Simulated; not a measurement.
# Hf2S(100) (P6_3/mmc bulk, slab 11 Å thick): relaxation and tunnelling images

The task: relax Hf2S(100) (P6_3/mmc bulk, slab 11 Å thick) and compute the vacuum tail of its states by energy, as an STM tip samples it.

Method: DFT PBE, scalar-relativistic, plane waves, PAW.

## Step 1: The starting structure

It takes space group Pmmn (No. 59, orthorhombic). Conventional cell: a = 3.374 Å, b = 11.717 Å, c = 28.715 Å, α = 90.00°, β = 90.00°, γ = 90.00°. Around Hf (site symmetry m) lie 2 S at 2.62 Å. Around S (site symmetry mm2) lie 6 Hf at 2.62 Å. S (site symmetry mm2) is surrounded by 4 Hf at 2.62 Å. Hf (site symmetry m) is surrounded by 3 S at 2.62 Å.

Structure file:

```
CELL_PARAMETERS angstrom
3.37427 0.00000 0.00000
0.00000 11.71741 0.00000
0.00000 0.00000 28.71476
ATOMIC_POSITIONS crystal
Hf 0.00000 0.10019 0.31343
Hf 0.00000 0.39981 0.31343
S 0.50000 0.25000 0.34735
S 0.50000 0.75000 0.34735
Hf 0.00000 0.60019 0.38127
Hf 0.00000 0.89981 0.38127
Hf 0.50000 0.10019 0.41519
Hf 0.50000 0.39981 0.41519
S 0.00000 0.25000 0.44912
S 0.00000 0.75000 0.44912
Hf 0.50000 0.60019 0.48304
Hf 0.50000 0.89981 0.48304
Hf 0.00000 0.10019 0.51696
Hf 0.00000 0.39981 0.51696
S 0.50000 0.25000 0.55088
S 0.50000 0.75000 0.55088
Hf 0.00000 0.60019 0.58481
Hf 0.00000 0.89981 0.58481
Hf 0.50000 0.10019 0.61873
Hf 0.50000 0.39981 0.61873
S 0.00000 0.25000 0.65265
S 0.00000 0.75000 0.65265
Hf 0.50000 0.60019 0.68657
Hf 0.50000 0.89981 0.68657
```

Slab cut from the bulk at the bulk's listed lattice constants, lower half held.

## Step 2: Relaxing the atoms

The input, input.yaml:

```yaml
crystal:
  lattice:
    - [3.37427377, 0.0, 0.0]
    - [0.0, 11.71740703, 0.0]
    - [0.0, 0.0, 28.7147581299]
  atoms:
    - { symbol: Hf, position: [1.0e-08, 0.10018836, 0.3134276792] }
    - { symbol: Hf, position: [1.0e-08, 0.39981164, 0.3134276792] }
    - { symbol: S, position: [0.5, 0.25, 0.3473499194] }
    - { symbol: S, position: [0.5, 0.75, 0.3473499194] }
    - { symbol: Hf, position: [0.0, 0.60018836, 0.3812721595] }
    - { symbol: Hf, position: [0.0, 0.89981164, 0.3812721595] }
    - { symbol: Hf, position: [0.50000001, 0.10018836, 0.4151943996] }
    - { symbol: Hf, position: [0.50000001, 0.39981164, 0.4151943996] }
    - { symbol: S, position: [0.0, 0.25, 0.4491166398] }
    - { symbol: S, position: [0.0, 0.75, 0.4491166398] }
    - { symbol: Hf, position: [0.5, 0.60018836, 0.4830388799] }
    - { symbol: Hf, position: [0.5, 0.89981164, 0.4830388799] }
    - { symbol: Hf, position: [1.0e-08, 0.10018836, 0.5169611201] }
    - { symbol: Hf, position: [1.0e-08, 0.39981164, 0.5169611201] }
    - { symbol: S, position: [0.5, 0.25, 0.5508833602] }
    - { symbol: S, position: [0.5, 0.75, 0.5508833602] }
    - { symbol: Hf, position: [0.0, 0.60018836, 0.5848056004] }
    - { symbol: Hf, position: [0.0, 0.89981164, 0.5848056004] }
    - { symbol: Hf, position: [0.50000001, 0.10018836, 0.6187278405] }
    - { symbol: Hf, position: [0.50000001, 0.39981164, 0.6187278405] }
    - { symbol: S, position: [0.0, 0.25, 0.6526500806] }
    - { symbol: S, position: [0.0, 0.75, 0.6526500806] }
    - { symbol: Hf, position: [0.5, 0.60018836, 0.6865723208] }
    - { symbol: Hf, position: [0.5, 0.89981164, 0.6865723208] }
basis:
  ecutwfc: 420.0
  fft_grid_basis: typed
kpoints:
  mp_grid: { grid: [8, 3, 1] }
hamiltonian:
  xc: pbe
  pseudopotentials: { kind: paw }
scf:
  occupations: { method: gaussian, width: 0.05 }
output:
  forces: true
  eigenvalues: true
efield:
  axis: 3
  dipole_correction: true
  ramp_width: 0.04
relax:
  adjacent_minimum: "off"
  f_tol: 0.04
  max_steps: 40
  constraints: [{ sites: [0, 1, 2, 3, 4, 5, 6, 7, 8, 9, 10, 11] }]
```

On the command line:

```
> dft run input.yaml --threads 4 --pin off --max-ram 8847MiB --backend cpu --events-out ev --progress --plain --runs-dir out
```

Output:

```text
Warning: RAYON_NUM_THREADS=4 ignored (pool sized by the plan → 4); use --threads N
Engine: dft, aarch64-unknown-linux-gnu
Pseudopotentials: kind: paw
Pseudopotential: Hf, paw, valence charge 26, recommended cutoff 420 eV (normal), Hf.paw
Pseudopotential: S, paw, valence charge 6, recommended cutoff 420 eV (normal), S.paw
Functional definition: PBE
  parameter kappa = 0.804
  parameter beta = 0.06672455060314922
  exchange = pbe_x(kappa = kappa, mu = beta*pi^2/3)
  correlation = pbe_c(beta = beta)
Crystal: 24 atoms, lattice volume = 1135.317 Å³
Basis set: ecut = 420 eV, 22231 PW (Γ), exchange–correlation on 48×160×384 points (8 copies of the dense FFT grid, shifted against one another)
Bands: 279, of which v1, the nominal top of the filled ones, is band 232 counted from 1 (231 counted from 0)
Symmetry: 4 space group operations
k-points: 10 of 24
Non-local potential: Hf, projectors of the file, l = 0: 3, l = 1: 2, l = 2: 2, l = 3: 3
Non-local potential: S, projectors of the file, l = 0: 2, l = 1: 2, l = 2: 2
PAW form: soft (Blöchl's): semilocal exchange-correlation on the pseudo side does not see the compensation charge
PAW one-centre angular grid: Hf, 590 points (default); XC on 64 Gauss nodes
PAW one-centre angular grid: S, 110 points (default); XC on 64 Gauss nodes
Initial density: superposition of atomic densities (neutral atoms: chi_scale 0, normalization atom), corrected by the library's trained network
Initial wavefunctions: pseudopotential atomic-orbital guess
Functional: x = pbe(κ = 0.804, μ = 0.2195149727645171), c = pbe(β = 0.06672455060314922)
SCF iter   1: F=—  HF=-258772.408067 eV  |F-HF|=—  |Δ(HF+E_count)|=         —  Δρ=5.00e-3  dr2=3.42e0  ethr=1.77e-3  p=0.000 e·Å  D=4.95e-14 V/Å  ΔV_dip=-0.00 eV  dr2_dipole=3.81e-8  V_vac-E_F(+/−)=3.55/3.55 eV  ⟨swp⟩=7.2  Hψ=10362  notcnv=0  defer=181
efield: sawtooth ramp at fractional position 0.9800 (placed from the atoms, in the widest stretch of the axis that holds none; the zero of the levels goes with the place), width 0.0400; the density the first Hamiltonian is built on has a dipole p = 0.000 e·Å; the dipole correction subtracts the counter field D = 4.95e-14 V/Å, which shifts the + side's vacuum level by -0.00 eV against the − side's; the planar-averaged density in the ramp window peaks in size at 5.5e-6 e/Å³
preconditioner: auto → LDOS  [metal: Δε(μ)=0.020 eV  Ē_g=16.628 eV  σ=0.050 eV  W_gap=0.22  n_scr=262 (ndim 8)  ℏωp=22.9 eV  f_vac=0.539  D(μ)=12.77/eV (n_scr^D=56)  β→1.0]
SCF iter   2: F=—  HF=-258772.359778 eV  |F-HF|=—  |Δ(HF+E_count)|=   4.83e-2  Δρ=3.64e-3  dr2=1.28e0  ethr=7.37e-4  p=-0.000 e·Å  D=-2.98e-5 V/Å  ΔV_dip=0.00 eV  dr2_dipole=1.01e-6  V_vac-E_F(+/−)=3.89/3.88 eV  ⟨swp⟩=2.0  Hψ=3624  notcnv=0  defer=382
SCF iter   3: F=—  HF=-258772.257151 eV  |F-HF|=—  |Δ(HF+E_count)|=   1.03e-1  Δρ=1.03e-3  dr2=9.54e-2  ethr=2.75e-4  p=-0.000 e·Å  D=-2.67e-6 V/Å  ΔV_dip=0.00 eV  dr2_dipole=4.34e-8  V_vac-E_F(+/−)=3.84/3.84 eV  ⟨swp⟩=3.0  Hψ=2967  notcnv=0  defer=382
SCF iter   4: F=—  HF=-258772.258079 eV  |F-HF|=—  |Δ(HF+E_count)|=   9.28e-4  Δρ=4.76e-4  dr2=1.07e-2  ethr=2.06e-5  p=-0.000 e·Å  D=-3.53e-6 V/Å  ΔV_dip=0.00 eV  dr2_dipole=6.82e-8  V_vac-E_F(+/−)=3.87/3.87 eV  ⟨swp⟩=1.6  Hψ=3095  notcnv=0  defer=372
SCF iter   5: F=—  HF=-258772.259487 eV  |F-HF|=—  |Δ(HF+E_count)|=   1.41e-3  Δρ=2.26e-4  dr2=1.32e-3  ethr=2.32e-6  p=-0.000 e·Å  D=-1.60e-6 V/Å  ΔV_dip=0.00 eV  dr2_dipole=6.10e-9  V_vac-E_F(+/−)=3.88/3.88 eV  ⟨swp⟩=2.0  Hψ=4147  notcnv=0  defer=372
SCF iter   6: F=—  HF=-258772.259871 eV  |F-HF|=—  |Δ(HF+E_count)|=   3.84e-4  Δρ=1.07e-4  dr2=1.37e-4  ethr=2.84e-7  p=-0.000 e·Å  D=-5.83e-7 V/Å  ΔV_dip=0.00 eV  dr2_dipole=1.35e-9  V_vac-E_F(+/−)=3.88/3.88 eV  ⟨swp⟩=2.8  Hψ=4732  notcnv=0  defer=372
SCF iter   7: F=—  HF=-258772.260000 eV  |F-HF|=—  |Δ(HF+E_count)|=   1.29e-4  Δρ=5.88e-5  dr2=5.04e-5  ethr=2.96e-8  p=-0.000 e·Å  D=-7.66e-8 V/Å  ΔV_dip=0.00 eV  dr2_dipole=8.87e-12  V_vac-E_F(+/−)=3.88/3.88 eV  ⟨swp⟩=2.4  Hψ=4763  notcnv=0  defer=372
SCF iter   8: F=-258772.260034 eV  HF=-258772.260024 eV  |F-HF|=9.77e-6  |Δ(HF+E_count)|=   2.37e-5  Δρ=2.45e-5  dr2=5.10e-6  ethr=8.62e-9  p=0.000 e·Å  D=8.78e-8 V/Å  ΔV_dip=-0.00 eV  dr2_dipole=7.98e-11  V_vac-E_F(+/−)=3.88/3.88 eV  ⟨swp⟩=16.5  Hψ=15069  notcnv=0
SCF 1 converged in 8 iterations: F = -258772.260034 eV  dr2 = 5.10e-6
relax step   1: F+E_penalty+E_count = -258772.26003386 eV  Δ(F+E_penalty+E_count) = +0.000e0 eV  max|allowed force component| = 8.233e-1 eV/Å  Δτ_max = 0.0000 Å  (8 SCF iters, dr2 threshold 4.00e-5 eV, accepted)
[... from here on, the SCF cycles and remarks between the steps are left out ...]
relax step   2: F+E_penalty+E_count = -258772.46413016 eV  Δ(F+E_penalty+E_count) = -2.041e-1 eV  max|allowed force component| = 5.045e-1 eV/Å  Δτ_max = 0.1939 Å  (8 SCF iters, dr2 threshold 4.24e-5 eV, accepted)
relax step   3: F+E_penalty+E_count = -258772.53036592 eV  Δ(F+E_penalty+E_count) = -6.624e-2 eV  max|allowed force component| = 2.411e-1 eV/Å  Δτ_max = 0.0513 Å  (7 SCF iters, dr2 threshold 1.59e-5 eV, accepted)
relax step   4: F+E_penalty+E_count = -258772.55137906 eV  Δ(F+E_penalty+E_count) = -2.101e-2 eV  max|allowed force component| = 2.079e-1 eV/Å  Δτ_max = 0.0691 Å  (7 SCF iters, dr2 threshold 1.33e-5 eV, accepted)
relax step   5: F+E_penalty+E_count = -258772.55541095 eV  Δ(F+E_penalty+E_count) = -4.032e-3 eV  max|allowed force component| = 9.717e-2 eV/Å  Δτ_max = 0.0186 Å  (7 SCF iters, dr2 threshold 9.87e-6 eV, accepted)
relax step   6: F+E_penalty+E_count = -258772.55602328 eV  Δ(F+E_penalty+E_count) = -6.123e-4 eV  max|allowed force component| = 1.155e-2 eV/Å  Δτ_max = 0.0079 Å  (5 SCF iters, dr2 threshold 2.06e-6 eV, accepted)
relax step   7: F+E_penalty+E_count = -258772.55602468 eV  Δ(F+E_penalty+E_count) = -1.401e-6 eV  max|allowed force component| = 1.144e-2 eV/Å  Δτ_max = 0.0000 Å  (4 SCF iters, accepted)
SCF converged after 4 iterations
Free energy (F): -258772.556025 eV
Harris-Foulkes:  -258772.556025 eV  (|F-HF|=1.79e-8)
Internal energy: -258772.532620 eV  (E = F + TS)
E sigma→0 (E₀):  -258772.544322 eV
Entropy (-TS):   -0.023405 eV (-0.975 meV/atom)
Fermi energy:    5.281030 eV
Dipole field:    D = 0.000021 V/Å  (p = 0.000133 e·Å, saw-weighted, corrected)
Work function:   Φ+ = 3.8766 eV   Φ− = 3.8772 eV
Levels:          The Fermi level and band energies are counted from a zero that moves with the ramp; work functions are not
--- Per-component energies (eV) ---
  E_band       = -5828.609895
  E_kinetic    = 7623.885781
  E_local      = -907810.914742  (includes V_loc(G=0)·N_el)
  E_nonlocal   = -19688.839189
  E_hartree    = 448126.529230
  E_xc         = -5572.275548
  E_vxc        = -4952.149183  (∫ρ·V_xc dr)
  E_paw        = -115634.164942  (= ΣΔE_a)
  E_vpaw       = 22746.377527  (= ΣTr[D̂ρ^β])
  E_aug_tail   = -0.000007  (compensation charges beyond the density's cutoff)
  E_efield     = 0.000000  (sawtooth field / dipole correction)
  E_vefield    = -0.000215  (∫n·V_field dr)
  E_ewald      = 334183.246798
  E_smearing   = -0.023405  (= −TS)
  E_closure    = 0.000000  (closes the sum)
  Σ components = -258772.556025   (vs F -258772.556025, Δ=0.00e0)
--- Forces (eV/Å), atoms counted from 1 ---
  atom   1  Hf    -0.00000000     0.81081742     0.43331100
  atom   2  Hf     0.00000000    -0.81081742     0.43331100
  atom   3  S     -0.00000000     0.00000000     0.04135778
  atom   4  S      0.00000000     0.00000000    -0.22505711
  atom   5  Hf     0.00000000     0.30638355    -0.43380910
  atom   6  Hf     0.00000000    -0.30638355    -0.43380910
  atom   7  Hf    -0.00000000     0.25845598    -0.17842527
  atom   8  Hf     0.00000000    -0.25845598    -0.17842527
  atom   9  S     -0.00000000    -0.00000000     0.29232286
  atom  10  S     -0.00000000    -0.00000000     0.09777701
  atom  11  Hf     0.00000000    -0.12574658     0.07268290
  atom  12  Hf    -0.00000000     0.12574658     0.07268290
  atom  13  Hf     0.00000000    -0.00068113     0.00057501
  atom  14  Hf    -0.00000000     0.00068113     0.00057501
  atom  15  S      0.00000000     0.00000000    -0.00014124
  atom  16  S     -0.00000000     0.00000000     0.00609942
  atom  17  Hf    -0.00000000     0.00178894     0.00586821
  atom  18  Hf    -0.00000000    -0.00178894     0.00586821
  atom  19  Hf     0.00000000    -0.00021612    -0.00410946
  atom  20  Hf     0.00000000     0.00021612    -0.00410946
  atom  21  S     -0.00000000     0.00000000     0.00705497
  atom  22  S      0.00000000    -0.00000000    -0.01144212
  atom  23  Hf     0.00000000    -0.00327814    -0.00010545
  atom  24  Hf    -0.00000000     0.00327814    -0.00010545
  max |Σ_I F_I| component: 5.28e-5 eV/Å
--- Band table (eV; the first three rows and the last of 10) ---
  k-point 0: bands = ["-57.5369", "-57.5343", "-57.2799", "-57.2665", "-57.2351", "-57.2318", "-57.0320", "-57.0292", "-56.9799", "-56.9768", "-56.9106", "-56.9077", "-56.8187", "-56.8159", "-56.7920", "-56.7894", "-26.4034", "-26.3451", "-26.2353", "-26.1462", "-26.1010", "-26.0915", "-26.0821", "-26.0359", "-26.0141", "-25.9765", "-25.9674", "-25.9405", "-25.9174", "-25.8928", "-25.8450", "-25.8362", "-25.8063", "-25.8036", "-25.7744", "-25.7713", "-25.7550", "-25.7260", "-25.6942", "-25.6903", "-25.6797", "-25.6459", "-25.6204", "-25.5782", "-25.5632", "-25.5528", "-25.5289", "-25.5237", "-25.5141", "-25.4894", "-25.4612", "-25.4554", "-25.4258", "-25.4212", "-25.4184", "-25.4079", "-25.3888", "-25.3626", "-25.3569", "-25.3502", "-25.3496", "-25.3469", "-25.3409", "-25.3353", "-10.0069", "-9.8343", "-9.6558", "-9.5174", "-9.1617", "-9.1419", "-8.3670", "-8.2424", "-7.5635", "-7.5608", "-7.5477", "-7.5450", "-7.5414", "-7.5410", "-7.5112", "-7.5067", "-7.5054", "-7.4921", "-7.4578", "-7.4576", "-7.4415", "-7.4390", "-7.2956", "-7.2935", "-7.2876", "-7.2752", "-7.2749", "-7.2648", "-7.2525", "-7.2419", "-7.2406", "-7.2381", "-7.2312", "-7.2307", "-7.2283", "-7.2158", "-7.2152", "-7.2128", "-7.2045", "-7.1988", "-7.1957", "-7.1912", "-7.1912", "-7.1866", "-7.1852", "-7.1750", "-7.1632", "-7.1546", "-7.1485", "-7.1444", "-7.0263", "-7.0228", "-7.0157", "-7.0077", "-7.0051", "-7.0034", "-6.9929", "-6.9889", "-6.9881", "-6.9853", "-6.9659", "-6.9577", "-6.9577", "-6.9569", "-6.9565", "-6.9522", "-6.9477", "-6.9471", "-6.9460", "-6.9441", "-6.9417", "-6.9415", "-6.9400", "-6.9356", "-6.9320", "-6.9231", "-6.9136", "-6.9125", "-6.8899", "-6.8847", "-6.8836", "-6.8826", "-6.8776", "-6.8772", "-6.8755", "-6.8751", "-6.8734", "-6.8691", "-6.8641", "-6.8527", "-6.8464", "-6.8451", "-6.8017", "-6.7972", "-6.7967", "-6.7873", "-6.7867", "-6.7837", "-6.7826", "-6.7796", "-6.7768", "-6.7757", "-6.7735", "-6.7733", "-6.7707", "-6.7704", "-6.7660", "-6.7651", "-6.7647", "-6.7626", "-6.7571", "-6.7541", "-6.7538", "-6.7486", "-6.7444", "-6.7429", "-6.7409", "-6.7354", "-6.7347", "-6.7345", "-2.2486", "-1.7417", "-1.6584", "-1.5891", "-1.2989", "-1.1848", "-0.7928", "-0.7308", "-0.6480", "-0.6055", "0.0366", "0.1621", "0.4995", "0.7058", "0.8977", "1.0215", "1.2882", "1.4003", "1.5914", "1.8302", "1.8521", "1.9056", "2.0296", "2.1728", "2.4502", "2.5689", "2.6035", "2.7815", "2.8179", "2.8760", "3.0871", "3.2000", "3.4795", "3.6165", "3.6742", "3.9202", "3.9716", "4.0608", "4.1055", "4.3397", "4.3478", "4.6156", "4.7463", "4.7754", "4.9226", "4.9564", "4.9767", "5.2347", "5.3061", "5.3209", "5.3783", "5.4058", "5.8247", "5.8253", "5.9199", "5.9601", "6.0549", "6.1223", "6.1387", "6.2056", "6.2165", "6.3197", "6.3486", "6.3889", "6.4831", "6.5092", "6.7158", "6.7196", "6.9718", "7.0583", "7.1076", "7.3378", "7.3853", "7.4150", "7.4392", "7.6821", "7.6830", "7.7197", "7.9048", "7.9508", "8.1239", "8.1453", "8.1815", "8.2360", "8.3238", "8.3876", "8.4619", "8.4687", "8.4759", "8.6574", "8.7598", "8.9284", "8.9316", "8.9785", "9.0228"]
[... 3 lines left out ...]
--- Relaxed structure (7 steps of the walk, 7 accepted, 0 SCFs on fresh bases) ---
  F+E_penalty+E_count = -258772.55602468 eV   max|allowed force component| = 1.144e-2 eV/Å
  atoms:
    - { symbol: Hf, position: [-1.3240158527760098e-17, 0.10018835999999999, 0.3134276791999999] }
    - { symbol: Hf, position: [-1.3240158527760098e-17, 0.39981164, 0.3134276791999999] }
    - { symbol: S, position: [0.49999999999999994, 0.25, 0.34734991939999993] }
    - { symbol: S, position: [0.49999999999999994, 0.7499999999999999, 0.34734991939999993] }
    - { symbol: Hf, position: [0.0, 0.60018836, 0.3812721595] }
    - { symbol: Hf, position: [0.0, 0.8998116399999999, 0.3812721595] }
    - { symbol: Hf, position: [0.4999999999999999, 0.10018835999999999, 0.4151943996] }
    - { symbol: Hf, position: [0.4999999999999999, 0.39981164, 0.4151943996] }
    - { symbol: S, position: [0.0, 0.25, 0.4491166398] }
    - { symbol: S, position: [0.0, 0.7499999999999999, 0.4491166398] }
    - { symbol: Hf, position: [0.49999999999999994, 0.60018836, 0.48303887989999994] }
    - { symbol: Hf, position: [0.49999999999999994, 0.8998116399999999, 0.48303887989999994] }
    - { symbol: Hf, position: [-1.4309396022199077e-17, 0.10133697900531864, 0.5187558527008079] }
    - { symbol: Hf, position: [-1.3866565621259038e-17, 0.3986630209946814, 0.5187558527008079] }
    - { symbol: S, position: [0.49999999999999994, 0.25, 0.5545086621254924] }
    - { symbol: S, position: [0.49999999999999994, 0.7499999999999999, 0.5505588113242192] }
    - { symbol: Hf, position: [8.230003940512743e-20, 0.598996062627958, 0.5851179130966593] }
    - { symbol: Hf, position: [-3.773698083479284e-19, 0.9010039373720419, 0.5851179130966593] }
    - { symbol: Hf, position: [0.4999999999999999, 0.1013886090555873, 0.6241897839436278] }
    - { symbol: Hf, position: [0.4999999999999999, 0.3986113909444128, 0.6241897839436278] }
    - { symbol: S, position: [-3.1989495828701544e-18, 0.25, 0.6594218524035476] }
    - { symbol: S, position: [2.0149342326329173e-18, 0.7499999999999999, 0.6483847195903698] }
    - { symbol: Hf, position: [0.49999999999999994, 0.6174345970597859, 0.6851355476091735] }
    - { symbol: Hf, position: [0.49999999999999994, 0.8825654029402139, 0.6851355476091735] }
```

It took 21 min on 4 threads of Arm Neoverse V1, shared host; peak memory 6 GiB.

The steps of the relaxation:

```csv
step,E - E(step 1) (eV/cell),largest force component (eV/Å)
1,0.0000,0.8233
2,-0.2041,0.5045
3,-0.2703,0.2411
4,-0.2913,0.2079
5,-0.2954,0.0972
6,-0.2960,0.0116
7,-0.2960,0.0114
```

Step 1 is the start.

A dipole layer in the vacuum cancels the field that periodic copies would set up if the slab's two faces differ.

Atoms 1, 2, 3, 4, 5, 6, 7, 8, 9, 10, 11, 12 (counted from 1; the input counts from 0) are held at their places.

Read from this run: work function 3.88 eV.

(Continued in part 2 of 2.)
